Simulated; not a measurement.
# TiF3 (doublet): PBE, r2SCAN, PBE0, B3LYP, wB97M-V, B2PLYP, RPA-PBE over vertical spin and charge gaps, def2-SVP

How well do these functionals follow the top wave-function level for TiF3 (doublet) over vertical spin and charge gaps?

Computed with an electronic-structure code, Gaussian basis. Level: def2-SVP, all electrons in the functionals, frozen cores in the correlation of double hybrids and RPA.

Plan: PBE, r2SCAN, PBE0, B3LYP, wB97M-V, B2PLYP, RPA-PBE, at charge 0, doublet; charge 0, quartet; charge 1, singlet; charge 1, triplet (not every functional at every point).

7 further runs of the same task are left out: 7 set aside as unsound or not needed.

**1. The system**

The geometry is a PBE0/def2-TZVP stationary point (not a proven minimum).

4 atoms, charge 0, spin multiplicity 2.

Atoms are counted from 1 here; the program's logs count them from 0.

Bond lengths: Ti1–F2 1.770 Å, Ti1–F3 1.770 Å, Ti1–F4 1.770 Å. Angles: F2–Ti1–F3 120.0°, F2–Ti1–F4 120.0°, F3–Ti1–F4 120.0°.

No dispersion term is added; wB97M-V holds VV10 nonlocal correlation. B3LYP takes the VWN-RPA correlation.

The geometry shown and the zero of energy belong to the point charge 0, doublet. The yardstick, UCCSD(T), and other wave-function levels (R restricted, U unrestricted, valence and pair active spaces) come from earlier runs.

**2. PBE, charge 0, doublet**

in.yaml reads:

```yaml
crystal:
  periodic: [false, false, false]
  atoms:
    - {symbol: Ti, position_ang: [0.000000, 0.000000, 0.000000]}
    - {symbol: F, position_ang: [1.769499, 0.012240, 0.000967]}
    - {symbol: F, position_ang: [-0.895348, 1.526310, -0.002733]}
    - {symbol: F, position_ang: [-0.874151, -1.538549, 0.001767]}
basis:
  gaussian: {orbitals: def2-SVP}
magnetization: {spin_polarized: true, initial_magnetization: 1}
hamiltonian: {xc: {name: PBE}}
output: {orbitals: {seedname: orbitals}}
```

Launch:

```sh
$ dft run in.yaml --threads 1 --pin off --events-out ev --progress --plain --max-ram 4096MiB --backend cpu
```

The program printed:

```text
Functional definition: PBE
  name "PBE"
  cite "Perdew, Burke & Ernzerhof, Phys. Rev. Lett. 77, 3865 (1996) doi:10.1103/PhysRevLett.77.3865"
  parent pbe
  parameter kappa = 0.804
  parameter beta = 0.06672455060314922
  exchange = pbe_x(kappa = kappa, mu = beta*pi^2/3)
  correlation = pbe_c(beta = beta)
824 factors; their error is unknown
mean field evaluation 1: about -31243.4290 eV, gradient 4.1e1 eV
mean field evaluation 2: about -31095.0678 eV, gradient 2.3e2 eV
mean field evaluation 4: about -31247.6214 eV, gradient 1.4e1 eV
mean field evaluation 8: about -31248.4831 eV, gradient 1.3e-1 eV
mean field evaluation 16: about -31248.4399 eV, gradient 7.5e-5 eV
mean field evaluation 32: about -31247.5943 eV, gradient 2.0e-1 eV
mean field -31248.43988289 eV, -1148.3589847428 hartree, gradient 1.1e-5 eV, S^2 0.752485; 7 other end points of the search recorded, 0 dependent functions left out
reference -31248.43997620 eV, -1148.3589881720 hartree; 25, 24 occupied and 48, 49 virtual orbitals, 824 factors
Total energy: -31248.43997620 eV, -1148.3589881720 hartree
```

It took 11 s on 1 thread of AMD EPYC 7R13, shared host.

From the report: ⟨S²⟩ of the determinant 0.752 (pure doublet: 0.75).

**3. PBE, charge 0, quartet**

Changes to in.yaml since step 2:

```diff
@@ -9,3 +9,3 @@
   gaussian: {orbitals: def2-SVP}
-magnetization: {spin_polarized: true, initial_magnetization: 1}
+magnetization: {spin_polarized: true, initial_magnetization: 3}
 hamiltonian: {xc: {name: PBE}}
```

Same command.

The program printed, cut to the lines that bear on the results:

```text
Functional definition: PBE
  name "PBE"
  cite "Perdew, Burke & Ernzerhof, Phys. Rev. Lett. 77, 3865 (1996) doi:10.1103/PhysRevLett.77.3865"
  parent pbe
[...]
824 factors; their error is unknown
[...]
mean field -31241.86138219 eV, -1148.1172293013 hartree, gradient 1.5e-6 eV, S^2 3.752744; 14 other end points of the search recorded, 0 dependent functions left out
reference -31241.86145740 eV, -1148.1172320650 hartree; 26, 23 occupied and 47, 50 virtual orbitals, 824 factors
Total energy: -31241.86145740 eV, -1148.1172320650 hartree
```

Wall time 75 s (1 thread of AMD EPYC 7R13, shared host).

From the report: ⟨S²⟩ of the determinant 3.753 (pure quartet: 3.75).

From charge 0, doublet: +6.579 eV.

**4. PBE, charge 1, singlet**

Changes to in.yaml since step 3:

```diff
@@ -9,3 +9,3 @@
   gaussian: {orbitals: def2-SVP}
-magnetization: {spin_polarized: true, initial_magnetization: 3}
+total_charge: 1
 hamiltonian: {xc: {name: PBE}}
```

Launched as before.

The program printed:

```text
Functional definition: PBE
  name "PBE"
  cite "Perdew, Burke & Ernzerhof, Phys. Rev. Lett. 77, 3865 (1996) doi:10.1103/PhysRevLett.77.3865"
  parent pbe
  parameter kappa = 0.804
  parameter beta = 0.06672455060314922
  exchange = pbe_x(kappa = kappa, mu = beta*pi^2/3)
  correlation = pbe_c(beta = beta)
824 factors; their error is unknown
mean field evaluation 1: about -31214.2935 eV, gradient 1.2e2 eV
mean field evaluation 2: about -30466.6766 eV, gradient 5.1e2 eV
mean field evaluation 4: about -31211.7792 eV, gradient 1.4e2 eV
mean field evaluation 8: about -31239.5549 eV, gradient 1.2e0 eV
mean field evaluation 16: about -31239.5278 eV, gradient 3.7e-5 eV
mean field -31239.52778781 eV, -1148.0314712896 hartree, gradient 3.3e-5 eV, S^2 0.000000; 0 other end points of the search recorded, 0 dependent functions left out
reference -31239.52790197 eV, -1148.0314754848 hartree; 24, 24 occupied and 49, 49 virtual orbitals, 824 factors
Total energy: -31239.52790197 eV, -1148.0314754848 hartree
```

It took 1.3 s on 1 thread of AMD EPYC 7R13, shared host.

From charge 0, doublet: +8.912 eV.

**5. r2SCAN, charge 0, doublet**

Changes to in.yaml since step 4:

```diff
@@ -9,4 +9,3 @@
   gaussian: {orbitals: def2-SVP}
-total_charge: 1
-hamiltonian: {xc: {name: PBE}}
-output: {orbitals: {seedname: orbitals}}
+magnetization: {spin_polarized: true, initial_magnetization: 1}
+hamiltonian: {xc: {name: r2SCAN}}
```

The command is unchanged.

The program printed:

```text
Functional definition: r2SCAN
  name "r2SCAN"
  cite "Furness, Kaplan, Ning, Perdew & Sun, J. Phys. Chem. Lett. 11, 8208 (2020) doi:10.1021/acs.jpclett.0c02405"
  cite "Furness, Kaplan, Ning, Perdew & Sun, J. Phys. Chem. Lett. 11, 9248 (2020) doi:10.1021/acs.jpclett.0c03077"
  parent r2scan
  parameter k0 = 0.174
  parameter k1 = 0.065
  parameter a1 = 4.9479
  exchange = r2scan_x(k0 = k0, k1 = k1, a1 = a1)
  correlation = r2scan_c
824 factors; their error is unknown
mean field evaluation 1: about -31252.5603 eV, gradient 4.1e1 eV
mean field evaluation 2: about -31097.9889 eV, gradient 2.4e2 eV
mean field evaluation 4: about -31257.5994 eV, gradient 9.6e0 eV
mean field evaluation 8: about -31258.0191 eV, gradient 6.5e-2 eV
mean field evaluation 16: about -31257.9746 eV, gradient 6.3e-5 eV
mean field -31257.97455263 eV, -1148.7093773931 hartree, gradient 2.2e-5 eV, S^2 0.753469; 2 other end points of the search recorded, 0 dependent functions left out
reference -31257.97464027 eV, -1148.7093806139 hartree; 25, 24 occupied and 48, 49 virtual orbitals, 824 factors
Total energy: -31257.97464027 eV, -1148.7093806139 hartree
```

It took 8 s on 1 thread of AMD EPYC 7R13, shared host.

From the report: ⟨S²⟩ of the determinant 0.753 (pure doublet: 0.75).

**6. r2SCAN, charge 0, quartet**

Changes to in.yaml since step 5:

```diff
@@ -9,3 +9,3 @@
   gaussian: {orbitals: def2-SVP}
-magnetization: {spin_polarized: true, initial_magnetization: 1}
+magnetization: {spin_polarized: true, initial_magnetization: 3}
 hamiltonian: {xc: {name: r2SCAN}}
```

The command is unchanged.

The program printed, cut to the lines that bear on the results:

```text
Functional definition: r2SCAN
  name "r2SCAN"
  cite "Furness, Kaplan, Ning, Perdew & Sun, J. Phys. Chem. Lett. 11, 8208 (2020) doi:10.1021/acs.jpclett.0c02405"
  cite "Furness, Kaplan, Ning, Perdew & Sun, J. Phys. Chem. Lett. 11, 9248 (2020) doi:10.1021/acs.jpclett.0c03077"
  parent r2scan
[...]
824 factors; their error is unknown
[...]
mean field -31251.19609542 eV, -1148.4602736853 hartree, gradient 2.8e-6 eV, S^2 3.755322; 9 other end points of the search recorded, 0 dependent functions left out
reference -31251.19615367 eV, -1148.4602758259 hartree; 26, 23 occupied and 47, 50 virtual orbitals, 824 factors
Total energy: -31251.19615367 eV, -1148.4602758259 hartree
```

It took 1.8 min on 1 thread of AMD EPYC 7R13, shared host; peak memory 0.26 GiB.

From the report: ⟨S²⟩ of the determinant 3.755 (pure quartet: 3.75).

From charge 0, doublet: +6.778 eV.

**7. r2SCAN, charge 1, singlet**

Changes to in.yaml since step 6:

```diff
@@ -9,3 +9,3 @@
   gaussian: {orbitals: def2-SVP}
-magnetization: {spin_polarized: true, initial_magnetization: 3}
+total_charge: 1
 hamiltonian: {xc: {name: r2SCAN}}
```

Same command.

The program printed:

```text
Functional definition: r2SCAN
  name "r2SCAN"
  cite "Furness, Kaplan, Ning, Perdew & Sun, J. Phys. Chem. Lett. 11, 8208 (2020) doi:10.1021/acs.jpclett.0c02405"
  cite "Furness, Kaplan, Ning, Perdew & Sun, J. Phys. Chem. Lett. 11, 9248 (2020) doi:10.1021/acs.jpclett.0c03077"
  parent r2scan
  parameter k0 = 0.174
  parameter k1 = 0.065
  parameter a1 = 4.9479
  exchange = r2scan_x(k0 = k0, k1 = k1, a1 = a1)
  correlation = r2scan_c
824 factors; their error is unknown
mean field evaluation 1: about -31224.6411 eV, gradient 1.1e2 eV
mean field evaluation 2: about -30534.9374 eV, gradient 4.9e2 eV
mean field evaluation 4: about -31234.3150 eV, gradient 9.4e1 eV
mean field evaluation 8: about -31248.6568 eV, gradient 1.9e-1 eV
mean field evaluation 16: about -31248.6290 eV, gradient 1.9e-4 eV
mean field -31248.62898890 eV, -1148.3659342606 hartree, gradient 4.0e-5 eV, S^2 0.000000; 0 other end points of the search recorded, 0 dependent functions left out
reference -31248.62904690 eV, -1148.3659363921 hartree; 24, 24 occupied and 49, 49 virtual orbitals, 824 factors
Total energy: -31248.62904690 eV, -1148.3659363921 hartree
```

It took 4.8 s on 1 thread of AMD EPYC 7R13, shared host.

From charge 0, doublet: +9.346 eV.

**8. PBE0, charge 0, doublet**

Changes to in.yaml since step 7:

```diff
@@ -9,3 +9,4 @@
   gaussian: {orbitals: def2-SVP}
-total_charge: 1
-hamiltonian: {xc: {name: r2SCAN}}
+magnetization: {spin_polarized: true, initial_magnetization: 1}
+hamiltonian: {xc: {name: PBE0}}
+output: {orbitals: {seedname: orbitals}}
```

Same command.

The program printed:

```text
Functional definition: PBE0
  name "PBE0"
  cite "Adamo & Barone, J. Chem. Phys. 110, 6158 (1999) doi:10.1063/1.478522"
  cite "Perdew, Burke & Ernzerhof, Phys. Rev. Lett. 77, 3865 (1996) doi:10.1103/PhysRevLett.77.3865"
  parent pbe
  parameter a = 0.25
  parameter kappa = 0.804
  parameter beta = 0.06672455060314922
  exchange = (1 - a)*pbe_x(kappa = kappa, mu = beta*pi^2/3) + a*exact_x
  correlation = pbe_c(beta = beta)
728 factors; integrals over basis functions are off by at most 1.2e-3 eV
mean field evaluation 1: about -31241.9423 eV, gradient 4.3e1 eV
mean field evaluation 2: about -31120.7230 eV, gradient 2.1e2 eV
mean field evaluation 4: about -31248.3374 eV, gradient 5.7e0 eV
mean field evaluation 8: about -31248.5667 eV, gradient 3.1e-1 eV
mean field evaluation 16: about -31248.5672 eV, gradient 1.2e-4 eV
mean field -31248.56721495 eV, -1148.3636641098 hartree, gradient 2.2e-5 eV, S^2 0.752697; 2 other end points of the search recorded, 0 dependent functions left out
reference -31248.56729115 eV, -1148.3636669102 hartree; 25, 24 occupied and 48, 49 virtual orbitals, 728 factors
Total energy: -31248.56729115 eV, -1148.3636669102 hartree
```

Wall time 4.2 s (1 thread of AMD EPYC 7R13, shared host).

From the report: ⟨S²⟩ of the determinant 0.753 (pure doublet: 0.75).

**9. PBE0, charge 0, quartet**

Changes to in.yaml since step 8:

```diff
@@ -9,3 +9,3 @@
   gaussian: {orbitals: def2-SVP}
-magnetization: {spin_polarized: true, initial_magnetization: 1}
+magnetization: {spin_polarized: true, initial_magnetization: 3}
 hamiltonian: {xc: {name: PBE0}}
```

The command is unchanged.

The program printed, cut to the lines that bear on the results:

```text
Functional definition: PBE0
  name "PBE0"
  cite "Adamo & Barone, J. Chem. Phys. 110, 6158 (1999) doi:10.1063/1.478522"
  cite "Perdew, Burke & Ernzerhof, Phys. Rev. Lett. 77, 3865 (1996) doi:10.1103/PhysRevLett.77.3865"
  parent pbe
[...]
728 factors; integrals over basis functions are off by at most 1.2e-3 eV
[...]
mean field -31241.61148720 eV, -1148.1080458299 hartree, gradient 2.6e-6 eV, S^2 3.759902; 8 other end points of the search recorded, 0 dependent functions left out
reference -31241.61154970 eV, -1148.1080481267 hartree; 26, 23 occupied and 47, 50 virtual orbitals, 728 factors
Total energy: -31241.61154970 eV, -1148.1080481267 hartree
```

Run time: 21 s. Hardware: 1 thread of AMD EPYC 7R13, shared host.

From the report: ⟨S²⟩ of the determinant 3.760 (pure quartet: 3.75).

From charge 0, doublet: +6.956 eV.

**10. PBE0, charge 1, singlet**

Changes to in.yaml since step 9:

```diff
@@ -9,3 +9,3 @@
   gaussian: {orbitals: def2-SVP}
-magnetization: {spin_polarized: true, initial_magnetization: 3}
+total_charge: 1
 hamiltonian: {xc: {name: PBE0}}
```

Launched as before.

The program printed:

```text
Functional definition: PBE0
  name "PBE0"
  cite "Adamo & Barone, J. Chem. Phys. 110, 6158 (1999) doi:10.1063/1.478522"
  cite "Perdew, Burke & Ernzerhof, Phys. Rev. Lett. 77, 3865 (1996) doi:10.1103/PhysRevLett.77.3865"
  parent pbe
  parameter a = 0.25
  parameter kappa = 0.804
  parameter beta = 0.06672455060314922
  exchange = (1 - a)*pbe_x(kappa = kappa, mu = beta*pi^2/3) + a*exact_x
  correlation = pbe_c(beta = beta)
728 factors; integrals over basis functions are off by at most 1.2e-3 eV
mean field evaluation 1: about -31215.6089 eV, gradient 1.1e2 eV
mean field evaluation 2: about -30606.3599 eV, gradient 4.9e2 eV
mean field evaluation 4: about -31236.0471 eV, gradient 3.7e1 eV
mean field evaluation 8: about -31238.7615 eV, gradient 5.3e-1 eV
mean field evaluation 16: about -31238.7623 eV, gradient 5.4e-5 eV
mean field -31238.76226360 eV, -1148.0033387938 hartree, gradient 2.9e-5 eV, S^2 0.000000; 0 other end points of the search recorded, 0 dependent functions left out
reference -31238.76235277 eV, -1148.0033420707 hartree; 24, 24 occupied and 49, 49 virtual orbitals, 728 factors
Total energy: -31238.76235277 eV, -1148.0033420707 hartree
```

It took 1.9 s on 1 thread of AMD EPYC 7R13, shared host.

From charge 0, doublet: +9.805 eV.

**11. B3LYP, charge 0, doublet**

Changes to in.yaml since step 10:

```diff
@@ -9,4 +9,3 @@
   gaussian: {orbitals: def2-SVP}
-total_charge: 1
-hamiltonian: {xc: {name: PBE0}}
-output: {orbitals: {seedname: orbitals}}
+magnetization: {spin_polarized: true, initial_magnetization: 1}
+hamiltonian: {xc: {name: B3LYP}}
```

Launched as before.

The program printed, cut to the lines that bear on the results:

```text
Functional definition: B3LYP
  name "B3LYP"
  cite "Stephens, Devlin, Chabalowski & Frisch, J. Phys. Chem. 98, 11623 (1994) doi:10.1021/j100096a001"
  cite "Becke, Phys. Rev. A 38, 3098 (1988) doi:10.1103/PhysRevA.38.3098"
  cite "Lee, Yang & Parr, Phys. Rev. B 37, 785 (1988) doi:10.1103/PhysRevB.37.785"
  cite "Vosko, Wilk & Nusair, Can. J. Phys. 58, 1200 (1980) doi:10.1139/p80-159"
[...]
728 factors; integrals over basis functions are off by at most 1.2e-3 eV
[...]
mean field -31262.26085851 eV, -1148.8668962289 hartree, gradient 1.4e-5 eV, S^2 0.752025; 2 other end points of the search recorded, 0 dependent functions left out
reference -31262.26116841 eV, -1148.8669076174 hartree; 25, 24 occupied and 48, 49 virtual orbitals, 728 factors
Total energy: -31262.26116841 eV, -1148.8669076174 hartree
```

Run time: 3.9 s. Hardware: 1 thread of AMD EPYC 7R13, shared host.

From the report: ⟨S²⟩ of the determinant 0.752 (pure doublet: 0.75).

**12. B3LYP, charge 0, quartet**

Changes to in.yaml since step 11:

```diff
@@ -9,3 +9,3 @@
   gaussian: {orbitals: def2-SVP}
-magnetization: {spin_polarized: true, initial_magnetization: 1}
+magnetization: {spin_polarized: true, initial_magnetization: 3}
 hamiltonian: {xc: {name: B3LYP}}
```

Same command.

The program printed, cut to the lines that bear on the results:

```text
Functional definition: B3LYP
  name "B3LYP"
  cite "Stephens, Devlin, Chabalowski & Frisch, J. Phys. Chem. 98, 11623 (1994) doi:10.1021/j100096a001"
  cite "Becke, Phys. Rev. A 38, 3098 (1988) doi:10.1103/PhysRevA.38.3098"
  cite "Lee, Yang & Parr, Phys. Rev. B 37, 785 (1988) doi:10.1103/PhysRevB.37.785"
  cite "Vosko, Wilk & Nusair, Can. J. Phys. 58, 1200 (1980) doi:10.1139/p80-159"
[...]
728 factors; integrals over basis functions are off by at most 1.2e-3 eV
[...]
mean field -31255.37248015 eV, -1148.6137529933 hartree, gradient 2.0e-6 eV, S^2 3.758549; 7 other end points of the search recorded, 0 dependent functions left out
reference -31255.37276991 eV, -1148.6137636418 hartree; 26, 23 occupied and 47, 50 virtual orbitals, 728 factors
Total energy: -31255.37276991 eV, -1148.6137636418 hartree
```

Run time: 18 s. Hardware: 1 thread of AMD EPYC 7R13, shared host.

From the report: ⟨S²⟩ of the determinant 3.759 (pure quartet: 3.75).

From charge 0, doublet: +6.888 eV.

**13. B3LYP, charge 1, singlet**

Changes to in.yaml since step 12:

```diff
@@ -9,3 +9,3 @@
   gaussian: {orbitals: def2-SVP}
-magnetization: {spin_polarized: true, initial_magnetization: 3}
+total_charge: 1
 hamiltonian: {xc: {name: B3LYP}}
```

Launched as before.

The program printed, cut to the lines that bear on the results:

```text
Functional definition: B3LYP
  name "B3LYP"
  cite "Stephens, Devlin, Chabalowski & Frisch, J. Phys. Chem. 98, 11623 (1994) doi:10.1021/j100096a001"
  cite "Becke, Phys. Rev. A 38, 3098 (1988) doi:10.1103/PhysRevA.38.3098"
  cite "Lee, Yang & Parr, Phys. Rev. B 37, 785 (1988) doi:10.1103/PhysRevB.37.785"
  cite "Vosko, Wilk & Nusair, Can. J. Phys. 58, 1200 (1980) doi:10.1139/p80-159"
[...]
728 factors; integrals over basis functions are off by at most 1.2e-3 eV
[...]
mean field -31252.51678771 eV, -1148.5088082316 hartree, gradient 7.8e-5 eV, S^2 0.000000; 0 other end points of the search recorded, 0 dependent functions left out
reference -31252.51711420 eV, -1148.5088202299 hartree; 24, 24 occupied and 49, 49 virtual orbitals, 728 factors
Total energy: -31252.51711420 eV, -1148.5088202299 hartree
```

It took 1.8 s on 1 thread of AMD EPYC 7R13, shared host.

From charge 0, doublet: +9.744 eV.

**14. wB97M-V, charge 0, doublet**

Changes to in.yaml since step 13:

```diff
@@ -9,3 +9,4 @@
   gaussian: {orbitals: def2-SVP}
-total_charge: 1
-hamiltonian: {xc: {name: B3LYP}}
+magnetization: {spin_polarized: true, initial_magnetization: 1}
+hamiltonian: {xc: {name: wB97M-V}}
+output: {orbitals: {seedname: orbitals}}
```

Same command.

The program printed, cut to the lines that bear on the results:

```text
Functional definition: wB97M-V
  name "wB97M-V"
  cite "Mardirossian & Head-Gordon, J. Chem. Phys. 144, 214110 (2016) doi:10.1063/1.4952647"
  cite "Becke, J. Chem. Phys. 107, 8554 (1997) doi:10.1063/1.475007"
  cite "Vydrov & Van Voorhis, J. Chem. Phys. 133, 244103 (2010) doi:10.1063/1.3521275"
  # Of w^i u^j: cxij and so on, Table III.
[...]
  gx(w, u) = 1 - cx + cx01*u + cx10*w
  gss(w, u) = css00 + css04*u^4 + css10*w + css20*w^2 + css43*w^4*u^3
  gos(w, u) = cos00 + cos10*w + (cos20 + cos21*u)*w^2 + (cos60 + cos61*u)*w^6
[...]
      + integral(e_c_pw_mod_opposite_spin*gos(b97_w_opposite, b97_u_opposite)) + vv10(b, c)
728 factors; integrals over basis functions are off by at most 1.2e-3 eV
132 factors; integrals over basis functions are off by at most 2.9e-4 eV
[...]
mean field -31258.13149288 eV, -1148.7151448408 hartree, gradient 2.1e-5 eV, S^2 0.751396; 2 other end points of the search recorded, 0 dependent functions left out
reference -31258.13159984 eV, -1148.7151487715 hartree; 25, 24 occupied and 48, 49 virtual orbitals, 728 factors
Total energy: -31258.13159984 eV, -1148.7151487715 hartree
```

It took 18 s on 1 thread of AMD EPYC 7R13, shared host; peak memory 0.41 GiB.

From the report: ⟨S²⟩ of the determinant 0.751 (pure doublet: 0.75).

**15. wB97M-V, charge 0, quartet**

Changes to in.yaml since step 14:

```diff
@@ -9,3 +9,3 @@
   gaussian: {orbitals: def2-SVP}
-magnetization: {spin_polarized: true, initial_magnetization: 1}
+magnetization: {spin_polarized: true, initial_magnetization: 3}
 hamiltonian: {xc: {name: wB97M-V}}
```

Same command.

The program printed, cut to the lines that bear on the results:

```text
Functional definition: wB97M-V
  name "wB97M-V"
  cite "Mardirossian & Head-Gordon, J. Chem. Phys. 144, 214110 (2016) doi:10.1063/1.4952647"
  cite "Becke, J. Chem. Phys. 107, 8554 (1997) doi:10.1063/1.475007"
  cite "Vydrov & Van Voorhis, J. Chem. Phys. 133, 244103 (2010) doi:10.1063/1.3521275"
  # Of w^i u^j: cxij and so on, Table III.
[...]
  gx(w, u) = 1 - cx + cx01*u + cx10*w
  gss(w, u) = css00 + css04*u^4 + css10*w + css20*w^2 + css43*w^4*u^3
  gos(w, u) = cos00 + cos10*w + (cos20 + cos21*u)*w^2 + (cos60 + cos61*u)*w^6
[...]
      + integral(e_c_pw_mod_opposite_spin*gos(b97_w_opposite, b97_u_opposite)) + vv10(b, c)
728 factors; integrals over basis functions are off by at most 1.2e-3 eV
132 factors; integrals over basis functions are off by at most 2.9e-4 eV
[...]
mean field -31250.63969697 eV, -1148.4398264192 hartree, gradient 8.4e-6 eV, S^2 3.762626; 7 other end points of the search recorded, 0 dependent functions left out
reference -31250.63978792 eV, -1148.4398297615 hartree; 26, 23 occupied and 47, 50 virtual orbitals, 728 factors
Total energy: -31250.63978792 eV, -1148.4398297615 hartree
```

Run time: 3.2 min. Hardware: 1 thread of AMD EPYC 7R13, shared host; peak memory 0.44 GiB.

From the report: ⟨S²⟩ of the determinant 3.763 (pure quartet: 3.75).

From charge 0, doublet: +7.492 eV.

(Part 1 of 2 ends here.)
